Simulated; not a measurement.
Crystal: LuIO.

```xyz
6
Lattice="3.8585 0.0000 0.0000 0.0000 3.8585 0.0000 0.0000 0.0000 9.1890" Properties=species:S:1:pos:R:3 pbc="T T T"
Lu    1.9292    0.0000    5.6617
Lu    0.0000    1.9292    3.5273
I     0.0000    1.9292    7.5425
I     1.9292    0.0000    1.6465
O     1.9292    1.9292    4.5945
O     0.0000    0.0000    4.5945
```

* Program: an electronic-structure code
* Task: single point
* Functional: PBE
* Potentials or basis: built-in PAW
* Cutoff: 420 eV (not typed: the program's choice for these potentials)
* k mesh: 7 × 7 × 3
* Occupations: fermi-dirac, width 0.05 eV
* Spin: no spin polarisation

On this cell: pressure 1.8 GPa; largest force 0.081 eV/Å; band gap on the k mesh 3.30 eV, indirect (least direct gap 3.50 eV).

The same run follows on a disturbed copy (atoms moved at random, drawn with an rms of 0.05 Å):

```
Lu I O
1.0
     3.85850    0.00000    0.00000
     0.00000    3.85850    0.00000
     0.00000    0.00000    9.18900
Lu I O
2 2 2
Direct
  0.50062 0.00987 0.62414
  0.00864 0.50081 0.37923
  0.00096 0.50985 0.81756
  0.49493 0.98223 0.17918
  0.48396 0.49828 0.50179
  0.98377 0.00573 0.50293
```

**Question.** What changes?

**Answer.** The energy moves by +18.9 meV/atom; pressure 0.7 GPa; largest force 1.084 eV/Å; band gap on the k mesh 3.43 eV, indirect (least direct gap 3.55 eV).

Forces in eV/Å, atoms in the order of the input:
```
Lu  -0.329 -0.219 -0.921
Lu  -0.556  0.054  0.929
I   -0.052 -0.033  0.413
I   -0.006  0.086 -0.158
O    0.498  0.309 -0.036
O    0.444 -0.198 -0.227
```

Stress tensor (GPa, compression positive):
```
 0.83  0.01  0.19
 0.01  0.45 -0.63
 0.19 -0.63  0.88
```


A k mesh can miss the band edges.

Run times: of two timed runs behind this (PBE single point; inputs of 6 atoms), the shorter took 5.9 s of wall time and the longer 32 s, on 2 threads of Intel Xeon at 2.7 GHz. Launch command: `dft run input.yaml --threads 2 --pin off --max-ram 5120MiB --backend cpu --events-out ev --progress --plain --runs-dir out`. The hosts were shared with other jobs. The program was a development build.
